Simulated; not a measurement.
# Al6Ru: relaxation and properties, part 2 of 4

This session takes Al6Ru and sets out to find the equilibrium cell, see whether it has a gap, which orbitals make up the states near it and how charge is shared and compare with the cell as listed.

DFT PBE, scalar-relativistic, plane waves, PAW. The steps go on from the part before.

## 3. Full relaxation

Changes to input.yaml since step 2:

```diff
@@ -23,3 +23,3 @@
 kpoints:
-  mp_grid: { grid: [4, 4, 2] }
+  mp_grid: { grid: [8, 8, 4] }
 hamiltonian:
@@ -32 +32,6 @@
   eigenvalues: true
+relax:
+  adjacent_minimum: "off"
+  f_tol: 0.005
+  max_steps: 80
+  cell: { stress_tol: 0.05 }
```

The run is started by

```bash
> dft run input.yaml --threads 4 --pin off --max-ram 10240MiB --backend cpu --events-out ev --progress --plain --runs-dir out
```

Output:

```text
Warning: RAYON_NUM_THREADS=4 ignored (pool sized by the plan → 4); use --threads N
Engine: dft, x86_64-unknown-linux-gnu
Pseudopotentials: kind: paw
Pseudopotential: Al, paw, valence charge 3, recommended cutoff 420 eV (normal), Al.paw
Pseudopotential: Ru, paw, valence charge 16, recommended cutoff 420 eV (normal), Ru.paw
Functional definition: PBE
  parameter kappa = 0.804
  parameter beta = 0.06672455060314922
  exchange = pbe_x(kappa = kappa, mu = beta*pi^2/3)
  correlation = pbe_c(beta = beta)
Crystal: 14 atoms, lattice volume = 216.756 Å³
Basis set: ecut = 420 eV, 4239 PW (Γ), exchange–correlation on 72×72×120 points (8 copies of the dense FFT grid, shifted against one another)
Bands: 48, of which v1, the nominal top of the filled ones, is band 34 counted from 1 (33 counted from 0)
Symmetry: 8 space group operations
Space group: Cmcm (ITA 63), of the structure as read, at distance tolerance 6.0e-5 Å
k-points: 63 of 256
Non-local potential: Al, projectors of the file, l = 0: 2, l = 1: 2, l = 2: 1
Non-local potential: Ru, projectors of the file, l = 0: 3, l = 1: 2, l = 2: 2, l = 3: 1
PAW form: soft (Blöchl's): semilocal exchange-correlation on the pseudo side does not see the compensation charge
PAW one-centre angular grid: Al, 110 points (default); XC on 64 Gauss nodes
PAW one-centre angular grid: Ru, 590 points (default); XC on 64 Gauss nodes
Initial density: superposition of atomic densities (neutral atoms: chi_scale 0, normalization atom), corrected by the library's trained network
Initial wavefunctions: pseudopotential atomic-orbital guess
Functional: x = pbe(κ = 0.804, μ = 0.2195149727645171), c = pbe(β = 0.06672455060314922)
SCF iter   1: F=—  HF=-18211.831698 eV  |F-HF|=—  |Δ(HF+E_count)|=         —  Δρ=5.71e-3  dr2=1.29e-1  ethr=1.77e-3  ⟨swp⟩=7.1  Hψ=13345  notcnv=0  defer=4
preconditioner: auto → Kerker (q_TF=auto, 2.249 Å⁻¹)  [metal: Δε(μ)=0.023 eV  Ē_g=6.605 eV  σ=0.100 eV  W_gap=0.13  n_scr=42 (ndim 8)  ℏωp=18.2 eV  f_vac=0.000  D(μ)=4.06/eV (n_scr^D=22)]
SCF iter   2: F=—  HF=-18211.818234 eV  |F-HF|=—  |Δ(HF+E_count)|=   1.35e-2  Δρ=2.77e-3  dr2=3.51e-2  ethr=1.90e-4  ⟨swp⟩=1.0  Hψ=3528  notcnv=0  defer=5
SCF iter   3: F=—  HF=-18211.813032 eV  |F-HF|=—  |Δ(HF+E_count)|=   5.20e-3  Δρ=4.28e-4  dr2=6.91e-4  ethr=5.16e-5  ⟨swp⟩=2.2  Hψ=3462  notcnv=0  defer=5
SCF iter   4: F=—  HF=-18211.812835 eV  |F-HF|=—  |Δ(HF+E_count)|=   1.97e-4  Δρ=1.26e-4  dr2=6.59e-5  ethr=1.02e-6  ⟨swp⟩=2.1  Hψ=4232  notcnv=0  defer=5
SCF iter   5: F=—  HF=-18211.812770 eV  |F-HF|=—  |Δ(HF+E_count)|=   6.42e-5  Δρ=2.89e-5  dr2=2.43e-6  ethr=9.69e-8  ⟨swp⟩=2.3  Hψ=4591  notcnv=0  defer=5
SCF iter   6: F=-18211.812770 eV  HF=-18211.812770 eV  |F-HF|=1.45e-8  |Δ(HF+E_count)|=   3.75e-7  Δρ=4.40e-6  dr2=3.94e-8  ethr=1.47e-10  ⟨swp⟩=9.1  Hψ=15198  notcnv=0
SCF 1 converged in 6 iterations: F = -18211.812770 eV  dr2 = 3.94e-8
relax step   1: F+E_penalty+E_count = -18211.81276994 eV  Δ(F+E_penalty+E_count) = +0.000e0 eV  max|allowed force component| = 6.909e-2 eV/Å  Δτ_max = 0.0000 Å  P = +3.072 GPa  Ω = 216.756 Å³  (6 SCF iters, dr2 threshold 1.00e-7 eV, accepted)
Crystal: 14 atoms, lattice volume = 223.792 Å³
Basis set: ecut = 420 eV, 4389 PW (Γ), exchange–correlation on 72×72×120 points (8 copies of the dense FFT grid, shifted against one another)
Initial density: handed on by an earlier stage of this run
Initial wavefunctions: those handed on with the density
iter 1 solved again at ethr=3.88e-5 eV; its pass at ethr=3.10e-3 eV (dr2=2.64e-2 eV) is discarded
SCF iter   1: F=—  HF=-18211.867859 eV  |F-HF|=—  |Δ(HF+E_count)|=         —  Δρ=2.96e-3  dr2=3.27e-2  ethr=3.88e-5  ⟨swp⟩=2.0  Hψ=15676  notcnv=0
eigensolver tolerance schedule calibrated: the retry pair's looser diagonalisation under-reported the residual by θ = 0.19 (0.10/decade); ethr = c·dr2/N_el runs at the constant in force after the calibration composes with the one it found (an armed cap, an earlier calibration), c = 9.8e-2
preconditioner: auto → Kerker (q_TF=auto, 2.237 Å⁻¹)  [metal: Δε(μ)=0.032 eV  Ē_g=6.460 eV  σ=0.100 eV  W_gap=0.18  n_scr=42 (ndim 8)  ℏωp=17.9 eV  f_vac=0.000  D(μ)=4.08/eV (n_scr^D=22)]
SCF iter   2: F=—  HF=-18211.862672 eV  |F-HF|=—  |Δ(HF+E_count)|=   5.19e-3  Δρ=1.32e-3  dr2=5.77e-3  ethr=3.88e-5  ⟨swp⟩=1.0  Hψ=3026  notcnv=0
SCF iter   3: F=—  HF=-18211.861522 eV  |F-HF|=—  |Δ(HF+E_count)|=   1.15e-3  Δρ=2.68e-4  dr2=1.28e-4  ethr=8.29e-6  ⟨swp⟩=2.3  Hψ=3934  notcnv=0
SCF iter   4: F=—  HF=-18211.861372 eV  |F-HF|=—  |Δ(HF+E_count)|=   1.50e-4  Δρ=5.17e-5  dr2=6.27e-6  ethr=1.84e-7  ⟨swp⟩=2.3  Hψ=4896  notcnv=0
iter 5 did not close the SCF: its close was put off for the readings that it lacked (scf_convergence_deferred on its scf_iter line)
SCF iter   5: F=-18211.861371 eV  HF=-18211.861371 eV  |F-HF|=6.95e-8  |Δ(HF+E_count)|=   1.34e-6  Δρ=7.37e-6  dr2=1.50e-7  ethr=9.02e-9  ⟨swp⟩=2.2  Hψ=5016  notcnv=0
SCF iter   6: F=-18211.861371 eV  HF=-18211.861371 eV  |F-HF|=3.27e-9  |Δ(HF+E_count)|=   4.53e-8  Δρ=1.81e-6  dr2=6.81e-9  ethr=2.16e-10  ⟨swp⟩=3.4  Hψ=10174  notcnv=0
SCF 2 converged in 6 iterations: F = -18211.861371 eV  dr2 = 6.81e-9
relax step   2: F+E_penalty+E_count = -18211.86137081 eV  Δ(F+E_penalty+E_count) = -4.860e-2 eV  max|allowed force component| = 2.818e-2 eV/Å  Δτ_max = 0.0119 Å  P = -0.694 GPa  Ω = 223.792 Å³  energy of the carried Pulay correction = -2.933e-3 eV  (6 SCF iters, dr2 threshold 1.40e-6 eV, accepted)
Crystal: 14 atoms, lattice volume = 222.444 Å³
Basis set: ecut = 420 eV, 4381 PW (Γ), exchange–correlation on 72×72×120 points (8 copies of the dense FFT grid, shifted against one another)
iter 1 solved again at ethr=2.29e-6 eV; its pass at ethr=3.10e-3 eV (dr2=1.55e-3 eV) is discarded
SCF iter   1: F=—  HF=-18211.866084 eV  |F-HF|=—  |Δ(HF+E_count)|=         —  Δρ=7.53e-4  dr2=1.91e-3  ethr=2.29e-6  ⟨swp⟩=2.0  Hψ=14615  notcnv=0
preconditioner: auto → Kerker (q_TF=auto, 2.239 Å⁻¹)  [metal: Δε(μ)=0.014 eV  Ē_g=6.484 eV  σ=0.100 eV  W_gap=0.08  n_scr=42 (ndim 8)  ℏωp=18.0 eV  f_vac=0.000  D(μ)=3.98/eV (n_scr^D=18)]
SCF iter   2: F=—  HF=-18211.865754 eV  |F-HF|=—  |Δ(HF+E_count)|=   3.30e-4  Δρ=3.50e-4  dr2=3.54e-4  ethr=2.29e-6  ⟨swp⟩=1.3  Hψ=3289  notcnv=0
SCF iter   3: F=—  HF=-18211.865526 eV  |F-HF|=—  |Δ(HF+E_count)|=   2.28e-4  Δρ=7.40e-5  dr2=1.20e-5  ethr=5.21e-7  ⟨swp⟩=2.4  Hψ=4425  notcnv=0
iter 4 did not close the SCF: its close was put off for the readings that it lacked (scf_convergence_deferred on its scf_iter line)
SCF iter   4: F=-18211.865524 eV  HF=-18211.865524 eV  |F-HF|=2.80e-7  |Δ(HF+E_count)|=   2.33e-6  Δρ=1.31e-5  dr2=4.61e-7  ethr=1.76e-8  ⟨swp⟩=2.3  Hψ=4410  notcnv=0
iter 5 did not close the SCF: its close was put off for the readings that it lacked (scf_convergence_deferred on its scf_iter line)
SCF iter   5: F=-18211.865524 eV  HF=-18211.865524 eV  |F-HF|=7.81e-9  |Δ(HF+E_count)|=   1.03e-7  Δρ=2.72e-6  dr2=1.68e-8  ethr=6.78e-10  ⟨swp⟩=2.2  Hψ=4869  notcnv=0
SCF iter   6: F=-18211.865524 eV  HF=-18211.865524 eV  |F-HF|=5.82e-11  |Δ(HF+E_count)|=   3.70e-9  Δρ=3.90e-7  dr2=3.00e-10  ethr=2.47e-11  ⟨swp⟩=1.6  Hψ=8845  notcnv=0
SCF 3 converged in 6 iterations: F = -18211.865524 eV  dr2 = 3.00e-10
relax step   3: F+E_penalty+E_count = -18211.86552402 eV  Δ(F+E_penalty+E_count) = -4.153e-3 eV  max|allowed force component| = 9.127e-3 eV/Å  Δτ_max = 0.0059 Å  P = -0.031 GPa  Ω = 222.444 Å³  energy of the carried Pulay correction = -2.379e-3 eV  (6 SCF iters, dr2 threshold 1.36e-6 eV, accepted)
Crystal: 14 atoms, lattice volume = 222.380 Å³
iter 1 solved again at ethr=1.17e-7 eV; its pass at ethr=3.10e-3 eV (dr2=7.95e-5 eV) is discarded
SCF iter   1: F=—  HF=-18211.865767 eV  |F-HF|=—  |Δ(HF+E_count)|=         —  Δρ=1.75e-4  dr2=9.25e-5  ethr=1.17e-7  ⟨swp⟩=2.0  Hψ=14007  notcnv=0
preconditioner: auto → Kerker (q_TF=auto, 2.239 Å⁻¹)  [metal: Δε(μ)=0.024 eV  Ē_g=6.487 eV  σ=0.100 eV  W_gap=0.13  n_scr=42 (ndim 8)  ℏωp=18.0 eV  f_vac=0.000  D(μ)=3.93/eV (n_scr^D=18)]
SCF iter   2: F=—  HF=-18211.865578 eV  |F-HF|=—  |Δ(HF+E_count)|=   1.90e-4  Δρ=9.64e-5  dr2=2.85e-5  ethr=1.17e-7  ⟨swp⟩=2.0  Hψ=4764  notcnv=0
SCF iter   3: F=—  HF=-18211.865564 eV  |F-HF|=—  |Δ(HF+E_count)|=   1.36e-5  Δρ=1.57e-5  dr2=8.12e-7  ethr=4.19e-8  ⟨swp⟩=2.6  Hψ=4842  notcnv=0
SCF iter   4: F=—  HF=-18211.865587 eV  |F-HF|=—  |Δ(HF+E_count)|=   2.26e-5  Δρ=3.18e-6  dr2=1.62e-8  ethr=1.19e-9  ⟨swp⟩=2.2  Hψ=4915  notcnv=0
iter 5 did not close the SCF: its close was put off for the readings that it lacked (scf_convergence_deferred on its scf_iter line)
SCF iter   5: F=-18211.865587 eV  HF=-18211.865587 eV  |F-HF|=4.26e-10  |Δ(HF+E_count)|=   2.12e-9  Δρ=5.86e-7  dr2=9.90e-10  ethr=2.38e-11  ⟨swp⟩=2.4  Hψ=5076  notcnv=0
SCF iter   6: F=-18211.865587 eV  HF=-18211.865587 eV  |F-HF|=2.18e-11  |Δ(HF+E_count)|=  2.00e-10  Δρ=1.54e-7  dr2=5.58e-11  ethr=1.46e-12  ⟨swp⟩=1.8  Hψ=8810  notcnv=0
SCF 4 converged in 6 iterations: F = -18211.865587 eV  dr2 = 5.58e-11
relax step   4: F+E_penalty+E_count = -18211.86558680 eV  Δ(F+E_penalty+E_count) = -6.278e-5 eV  max|allowed force component| = 6.154e-3 eV/Å  Δτ_max = 0.0018 Å  P = +0.008 GPa  Ω = 222.380 Å³  energy of the carried Pulay correction = -2.352e-3 eV  (6 SCF iters, dr2 threshold 1.39e-8 eV, accepted)
Crystal: 14 atoms, lattice volume = 222.393 Å³
iter 1 solved again at ethr=4.91e-9 eV; its pass at ethr=3.10e-3 eV (dr2=3.34e-6 eV) is discarded
SCF iter   1: F=—  HF=-18211.865786 eV  |F-HF|=—  |Δ(HF+E_count)|=         —  Δρ=4.14e-5  dr2=3.60e-6  ethr=4.91e-9  ⟨swp⟩=2.7  Hψ=14268  notcnv=0
preconditioner: auto → Kerker (q_TF=auto, 2.239 Å⁻¹)  [metal: Δε(μ)=0.015 eV  Ē_g=6.486 eV  σ=0.100 eV  W_gap=0.08  n_scr=42 (ndim 8)  ℏωp=18.0 eV  f_vac=0.000  D(μ)=3.95/eV (n_scr^D=18)]
SCF iter   2: F=—  HF=-18211.865606 eV  |F-HF|=—  |Δ(HF+E_count)|=   1.80e-4  Δρ=2.42e-5  dr2=1.40e-6  ethr=4.91e-9  ⟨swp⟩=2.0  Hψ=4672  notcnv=0
SCF iter   3: F=—  HF=-18211.865606 eV  |F-HF|=—  |Δ(HF+E_count)|=   3.64e-7  Δρ=3.31e-6  dr2=2.97e-8  ethr=2.05e-9  ⟨swp⟩=2.4  Hψ=4572  notcnv=0
iter 4 did not close the SCF: its close was put off for the readings that it lacked (scf_convergence_deferred on its scf_iter line)
SCF iter   4: F=-18211.865606 eV  HF=-18211.865606 eV  |F-HF|=7.06e-10  |Δ(HF+E_count)|=   4.33e-9  Δρ=1.02e-6  dr2=2.22e-9  ethr=4.36e-11  ⟨swp⟩=2.2  Hψ=5078  notcnv=0
iter 5 did not close the SCF: its close was put off for the readings that it lacked (scf_convergence_deferred on its scf_iter line)
SCF iter   5: F=-18211.865606 eV  HF=-18211.865606 eV  |F-HF|=1.31e-10  |Δ(HF+E_count)|=  1.89e-10  Δρ=2.63e-7  dr2=2.23e-10  ethr=3.27e-12  ⟨swp⟩=2.1  Hψ=4831  notcnv=0
SCF iter   6: F=-18211.865606 eV  HF=-18211.865606 eV  |F-HF|=0.00e0  |Δ(HF+E_count)|=  2.55e-11  Δρ=5.99e-8  dr2=1.13e-11  ethr=1.00e-12  ⟨swp⟩=2.2  Hψ=8546  notcnv=0
SCF 5 converged in 6 iterations: F = -18211.865606 eV  dr2 = 1.13e-11
relax step   5: F+E_penalty+E_count = -18211.86560586 eV  Δ(F+E_penalty+E_count) = -1.906e-5 eV  max|allowed force component| = 1.335e-3 eV/Å  Δτ_max = 0.0005 Å  P = -0.004 GPa  Ω = 222.393 Å³  energy of the carried Pulay correction = -2.358e-3 eV  (6 SCF iters, dr2 threshold 2.37e-9 eV, accepted)
Basis set: ecut = 420 eV, 4381 PW (Γ), exchange–correlation on 72×72×128 points (8 copies of the dense FFT grid, shifted against one another)
Initial wavefunctions: pseudopotential atomic-orbital guess (no wavefunctions were taken with the density)
iter 1 solved again at ethr=6.09e-7 eV; its pass at ethr=3.10e-3 eV (dr2=4.14e-4 eV) is discarded
SCF iter   1: F=—  HF=-18211.867944 eV  |F-HF|=—  |Δ(HF+E_count)|=         —  Δρ=3.88e-5  dr2=4.16e-7  ethr=6.09e-7  ⟨swp⟩=2.9  Hψ=19622  notcnv=0
eigensolver tolerance schedule: the retry pair's looser diagonalisation over-reported the residual by 995.26 of it (diagonalisation noise at 0.24 of the residual, at the tolerance the schedule requests for it); recorded, not acted on — ethr = c·dr2/N_el stays at c = 1.0e-1
SCF iter   2: F=—  HF=-18211.868233 eV  |F-HF|=—  |Δ(HF+E_count)|=   2.90e-4  Δρ=1.99e-5  dr2=8.67e-8  ethr=6.11e-10  ⟨swp⟩=2.1  Hψ=5198  notcnv=0
SCF iter   3: F=—  HF=-18211.868234 eV  |F-HF|=—  |Δ(HF+E_count)|=   8.92e-7  Δρ=3.42e-6  dr2=3.43e-9  ethr=1.27e-10  ⟨swp⟩=2.7  Hψ=5162  notcnv=0
iter 4 did not close the SCF: its close was put off for the readings that it lacked (scf_convergence_deferred on its scf_iter line)
SCF iter   4: F=-18211.868234 eV  HF=-18211.868234 eV  |F-HF|=2.18e-11  |Δ(HF+E_count)|=   2.57e-8  Δρ=2.53e-7  dr2=1.02e-10  ethr=5.04e-12  ⟨swp⟩=2.2  Hψ=5153  notcnv=0
iter 5 did not close the SCF: its close was put off for the readings that it lacked (scf_convergence_deferred on its scf_iter line)
SCF iter   5: F=-18211.868234 eV  HF=-18211.868234 eV  |F-HF|=1.09e-11  |Δ(HF+E_count)|=  5.46e-11  Δρ=5.36e-8  dr2=1.13e-11  ethr=1.00e-12  ⟨swp⟩=1.0  Hψ=3024  notcnv=0
iter 6 did not close the SCF: its close was put off for the readings that it lacked (scf_convergence_deferred on its scf_iter line)
SCF iter   6: F=-18211.868234 eV  HF=-18211.868234 eV  |F-HF|=7.28e-12  |Δ(HF+E_count)|=  3.64e-12  Δρ=9.79e-9  dr2=1.99e-13  ethr=1.00e-12  ⟨swp⟩=1.0  Hψ=3024  notcnv=0
iter 7 did not close the SCF: its close was put off for the readings that it lacked (scf_convergence_deferred on its scf_iter line)
SCF iter   7: F=-18211.868234 eV  HF=-18211.868234 eV  |F-HF|=3.64e-12  |Δ(HF+E_count)|=  7.28e-12  Δρ=2.24e-9  dr2=1.10e-14  ethr=1.00e-12  ⟨swp⟩=1.0  Hψ=3024  notcnv=0
SCF iter   8: F=-18211.868234 eV  HF=-18211.868234 eV  |F-HF|=0.00e0  |Δ(HF+E_count)|=    0.00e0  Δρ=6.50e-10  dr2=1.52e-15  ethr=1.00e-12  ⟨swp⟩=2.6  Hψ=6934  notcnv=0
SCF 6 converged in 8 iterations: F = -18211.868234 eV  dr2 = 1.52e-15
relax step   6: F+E_penalty+E_count = -18211.86823432 eV  Δ(F+E_penalty+E_count) = -2.628e-3 eV  max|allowed force component| = 1.413e-3 eV/Å  Δτ_max = 0.0000 Å  P = +0.011 GPa  Ω = 222.393 Å³  stress off target by 2.67e-2 GPa  SCF on the basis re-selected at this cell (its energy is not comparable with the rows above)  (8 SCF iters)
basis re-selected at this cell: Δ(F+E_penalty+E_count) = -2.628e-3 eV, ΔP = +0.015 GPa vs the last step (what re-selecting the basis moved, of the pressure what is left beyond the Pulay correction that the steps carried, after the strain that the cell walked since its last selection, with what the two solves' SCF thresholds leave and, on support functions, any second-order correction that the steps lacked; it is no measure of the basis error at this ecutwfc). The dense FFT grid was sized anew with the basis: this SCF ran on 36×36×64 points, the steps before it on 36×36×60, so part of this shift can come from that change (see relax.cell in the input reference). This SCF's stress stands 2.67e-2 GPa from its target on what of the cell is left free (relax.cell.stress_tol is 5.00e-2 GPa) and its largest allowed force component is 1.41e-3 eV/Å (relax.f_tol is 5.00e-3 eV/Å): within both
SCF converged after 8 iterations
Free energy (F): -18211.868234 eV
Harris-Foulkes:  -18211.868234 eV  (|F-HF|=0.00e0)
Internal energy: -18211.848474 eV  (E = F + TS)
E sigma→0 (E₀):  -18211.858354 eV
Entropy (-TS):   -0.019760 eV (-1.411 meV/atom)
Fermi energy:    10.038192 eV
--- Per-component energies (eV) ---
  E_band       = -340.874312
  E_kinetic    = 1313.021403
  E_local      = -5426.691202  (includes V_loc(G=0)·N_el)
  E_nonlocal   = 809.828685
  E_hartree    = 2141.964052
  E_xc         = -861.930414
  E_vxc        = -831.356366  (∫ρ·V_xc dr)
  E_paw        = -12531.491646  (= ΣΔE_a)
  E_vpaw       = -489.604562  (= ΣTr[D̂ρ^β])
  E_aug_tail   = -0.000373  (compensation charges beyond the density's cutoff)
  E_ewald      = -3656.548978
  E_smearing   = -0.019760  (= −TS)
  E_closure    = 0.000000  (closes the sum)
  Σ components = -18211.868234   (vs F -18211.868234, Δ=0.00e0)
--- Forces (eV/Å), atoms counted from 1 ---
  atom   1  Al    -0.00038456    -0.00000000     0.00000000
  atom   2  Al     0.00038456     0.00000000     0.00000000
  atom   3  Al     0.00038456     0.00000000    -0.00000000
  atom   4  Al    -0.00038456    -0.00000000    -0.00000000
  atom   5  Al     0.00000000     0.00085175     0.00036947
  atom   6  Al     0.00000000    -0.00085175     0.00036947
  atom   7  Al    -0.00000000     0.00085175    -0.00036947
  atom   8  Al     0.00000000    -0.00085175    -0.00036947
  atom   9  Al     0.00052065    -0.00061568     0.00000000
  atom  10  Al    -0.00052065     0.00061568    -0.00000000
  atom  11  Al    -0.00052065    -0.00061568    -0.00000000
  atom  12  Al     0.00052065     0.00061568     0.00000000
  atom  13  Ru     0.00000000    -0.00141251    -0.00000000
  atom  14  Ru     0.00000000     0.00141251     0.00000000
  max |Σ_I F_I| component: 1.39e-17 eV/Å
--- Stress (GPa, compression-positive) ---
        0.003325       0.000000      -0.000000
        0.000000       0.026712      -0.000000
       -0.000000      -0.000000       0.002986
  P = ⅓ Tr σ = 0.0110 GPa (0.110 kbar)
--- Band table (eV; the first three rows and the last of 63) ---
  k-point 0: bands = ["-62.5783", "-62.5783", "-32.6443", "-32.6443", "-32.6403", "-32.6401", "-32.6198", "-32.6183", "-0.9648", "0.7892", "0.9340", "4.1432", "4.1601", "4.7915", "5.1858", "5.2560", "5.3696", "5.4093", "5.8049", "6.1771", "6.3496", "6.4015", "6.4967", "6.5390", "6.8604", "6.9417", "7.0736", "7.3133", "7.3573", "8.0409", "8.0693", "8.6368", "9.0024", "9.2442", "9.9061", "10.8721", "10.9604", "11.3226", "11.3848", "11.4548", "11.7837", "12.4622", "12.6184", "12.7088", "12.7124", "13.0848", "13.4651", "13.8522"]
  k-point 1: bands = ["-62.5783", "-62.5783", "-32.6443", "-32.6443", "-32.6403", "-32.6401", "-32.6196", "-32.6185", "-0.8480", "0.0723", "1.8427", "3.9492", "4.2263", "4.7252", "4.9320", "5.0932", "5.2381", "5.3072", "5.6171", "5.7404", "6.5069", "6.5252", "6.6607", "6.7438", "6.9017", "7.0389", "7.1096", "7.4776", "7.5817", "8.2897", "8.4097", "8.7101", "9.0127", "9.3037", "10.0373", "10.9481", "10.9688", "11.0351", "11.2335", "11.2751", "11.3229", "11.6172", "11.7644", "12.5710", "12.8738", "13.1788", "13.5547", "14.1383"]
  k-point 2: bands = ["-62.5783", "-62.5783", "-32.6443", "-32.6443", "-32.6402", "-32.6402", "-32.6190", "-32.6190", "-0.4998", "-0.4998", "2.9596", "2.9596", "4.4572", "4.4572", "4.9949", "4.9949", "5.1637", "5.1637", "5.5448", "5.5448", "6.6075", "6.6075", "6.6304", "6.6304", "6.9807", "6.9807", "7.4965", "7.4965", "8.0437", "8.0437", "9.0723", "9.0723", "9.0858", "9.0858", "10.6529", "10.6529", "10.6655", "10.6655", "11.1169", "11.1169", "11.3195", "11.3195", "11.5551", "11.5551", "12.6935", "12.6935", "14.4269", "14.4269"]
  k-point 62: bands = ["-62.5783", "-62.5783", "-32.6448", "-32.6448", "-32.6409", "-32.6409", "-32.6190", "-32.6190", "1.8878", "1.8878", "2.0740", "2.0740", "2.7885", "2.7885", "3.1051", "3.1051", "4.9605", "4.9605", "5.1300", "5.1300", "5.6786", "5.6786", "6.2528", "6.2528", "7.0863", "7.0863", "7.9909", "7.9909", "8.2054", "8.2054", "8.5019", "8.5019", "9.1433", "9.1433", "12.4520", "12.4520", "12.8465", "12.8465", "13.1548", "13.1548", "13.2123", "13.2123", "13.5998", "13.5998", "13.6850", "13.6850", "13.7877", "13.7877"]
--- Relaxed structure (5 steps of the walk, 5 accepted, 1 SCFs on fresh bases) ---
  F+E_penalty+E_count = -18211.86823432 eV   max|allowed force component| = 1.413e-3 eV/Å   (the final SCF, on the basis selected at the relaxed cell)
  cell:  # Å, volume = 222.3934 Å³
    - [3.747566389800783, -3.289997979325155, -5.370244203297322e-34]
    - [3.747566389800783, 3.289997979325155, 1.553465759711351e-33]
    - [3.5719788153277894e-34, 2.8576405892809516e-33, 9.018761317908684]
  atoms:
    - { symbol: Al, position: [0.3192361190520609, 0.3192361190520609, 4.590974660663861e-35] }
    - { symbol: Al, position: [0.680763880947939, 0.680763880947939, 0.5] }
    - { symbol: Al, position: [0.680763880947939, 0.680763880947939, 7.967270052360834e-35] }
    - { symbol: Al, position: [0.3192361190520609, 0.3192361190520609, 0.5] }
    - { symbol: Al, position: [0.8576793045166741, 0.14232069548332593, 0.09882943787166869] }
    - { symbol: Al, position: [0.14232069548332593, 0.8576793045166741, 0.5988294378716688] }
    - { symbol: Al, position: [0.8576793045166741, 0.14232069548332593, 0.4011705621283314] }
    - { symbol: Al, position: [0.14232069548332593, 0.8576793045166741, 0.9011705621283312] }
    - { symbol: Al, position: [0.021560394249596493, 0.6181141124982619, 0.25] }
    - { symbol: Al, position: [0.9784396057504033, 0.381885887501738, 0.7500000000000001] }
    - { symbol: Al, position: [0.381885887501738, 0.9784396057504033, 0.25] }
    - { symbol: Al, position: [0.6181141124982619, 0.021560394249596493, 0.7500000000000001] }
    - { symbol: Ru, position: [0.5356695507774444, 0.4643304492225558, 0.25] }
    - { symbol: Ru, position: [0.4643304492225558, 0.5356695507774444, 0.7500000000000001] }
```

Wall time 2.6 min (4 threads of Intel Xeon at 2.50GHz (Skylake/Cascade Lake), shared host); peak memory 0.98 GiB.

Step by step:

```
step  E - E(step 1) (eV/cell)  largest force component (eV/Å)  pressure (GPa)  volume (Å³)
   1                   0.0000                          0.0691            3.07       216.76
   2                  -0.0486                          0.0282           -0.69       223.79
   3                  -0.0528                          0.0091           -0.03       222.44
   4                  -0.0528                          0.0062            0.01       222.38
   5                  -0.0528                          0.0013            0.00       222.39
   6                  -0.0555                          0.0014            0.01       222.39
```

Step 1 is the start. Step 6 repeats the geometry before it on a plane-wave basis chosen anew for that cell, so its energy need not be comparable with the rows above.

Lengths and angles in the start's conventional setting:

|  | before | after | change |
| --- | --- | --- | --- |
| a (Å) | 7.460 | 7.495 | +0.5 % |
| b (Å) | 6.520 | 6.580 | +0.9 % |
| c (Å) | 8.913 | 9.019 | +1.2 % |
| volume (Å³/atom) | 15.48 | 15.89 | +2.6 % |
| shortest distance (Å) | 2.498 | 2.520 | +0.9 % |
| space group (0.01 Å) | Cmcm | Cmcm | same |

The run keeps the 8 symmetry operations of the start, so it could not have lowered the symmetry.

(Continued in part 3 of 4.)
